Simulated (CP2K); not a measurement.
Here is a CP2K 2026.2 calculation.

The input agau_scf.inp:

```
&GLOBAL
  PROJECT agau_scf
  RUN_TYPE ENERGY_FORCE
  PRINT_LEVEL LOW
&END GLOBAL
&FORCE_EVAL
  METHOD QS
  STRESS_TENSOR ANALYTICAL
  &DFT
    BASIS_SET_FILE_NAME BASIS_MOLOPT_UZH
    POTENTIAL_FILE_NAME POTENTIAL_UZH
    &MGRID
      CUTOFF 500
      REL_CUTOFF 60
      NGRIDS 4
    &END MGRID
    &QS
      METHOD GPW
      EPS_DEFAULT 1.0E-10
    &END QS
    &KPOINTS
      SCHEME MONKHORST-PACK 10 10 6
      GAMMA_CENTERED T
      SYMMETRY T
      SYMMETRY_BACKEND SPGLIB
    &END KPOINTS
    &SCF
      SCF_GUESS ATOMIC
      EPS_SCF 1.0E-6
      MAX_SCF 100
      ADDED_MOS 16
      CHOLESKY OFF
      EPS_EIGVAL 1.0E-7
      &DIAGONALIZATION ON
        ALGORITHM STANDARD
      &END DIAGONALIZATION
      &MIXING ON
        METHOD BROYDEN_MIXING
        ALPHA 0.4
        BETA 1.5
        NBUFFER 8
      &END MIXING
      &SMEAR ON
        METHOD FERMI_DIRAC
        ELECTRONIC_TEMPERATURE [K] 580.226
      &END SMEAR
    &END SCF
    &XC
      &XC_FUNCTIONAL PBE
      &END XC_FUNCTIONAL
    &END XC
    &PRINT
      &KPOINTS ON
      &END KPOINTS
      &MULLIKEN ON
      &END MULLIKEN
      &MO ON
        ENERGIES T
        OCCUPATION_NUMBERS T
        &EACH
          QS_SCF 0
        &END EACH
        ADD_LAST NUMERIC
      &END MO
      &LOWDIN ON
      &END LOWDIN
      &HIRSHFELD ON
        SHAPE_FUNCTION DENSITY
      &END HIRSHFELD
    &END PRINT
  &END DFT
  &SUBSYS
    &CELL
      A 2.9351665953 0.0000000000 0.0000000000
      B -1.4675832977 2.5419288359 0.0000000000
      C 0.0000000000 0.0000000000 4.6969050500
      PERIODIC XYZ
    &END CELL
    &COORD
      SCALED
      Au  0.6610280000 0.3176970000 -0.0027060000
      Ag  0.0203060000 0.0157630000 0.5035370000
    &END COORD
    &KIND Au
      BASIS_SET TZVP-MOLOPT-PBE-GTH-q11
      POTENTIAL GTH-PBE-q11
    &END KIND
    &KIND Ag
      BASIS_SET TZVP-MOLOPT-PBE-GTH-q11
      POTENTIAL GTH-PBE-q11
    &END KIND
    &PRINT
      &ATOMIC_COORDINATES ON
      &END ATOMIC_COORDINATES
      &CELL ON
      &END CELL
    &END PRINT
  &END SUBSYS
  &PRINT
    &FORCES ON
    &END FORCES
    &STRESS_TENSOR ON
    &END STRESS_TENSOR
  &END PRINT
&END FORCE_EVAL
```

Potentials or basis: POTENTIAL_UZH Au GTH-PBE-q11, Ag GTH-PBE-q11; TZVP-MOLOPT-PBE-GTH basis.

Launch:

```console
$ OMP_NUM_THREADS=1 cp2k.psmp -i agau_scf.inp -o agau_scf.out
```

Question: Estimate the Hirshfeld charges.

Answer: Au -0.01; Ag +0.01 e.

Question: Predict the band gap on the k mesh.

Answer: None (metal or under the smearing width).

Stress tensor (GPa, compression positive):
```
4.81 0.26 0.06
0.26 3.51 0.11
0.06 0.11 6.27
```

Caveat: the basis of atomic orbitals isn't converged, which shifts pressures, moduli and gaps. The run has no spin-orbit coupling, so splittings on Au are missing.

Timing: the PBE single point behind this (2 atoms in its input) took 4.5 min of wall time on one thread of AMD EPYC 7R43 (Zen 3). The host was shared with other jobs, which can slow a run.
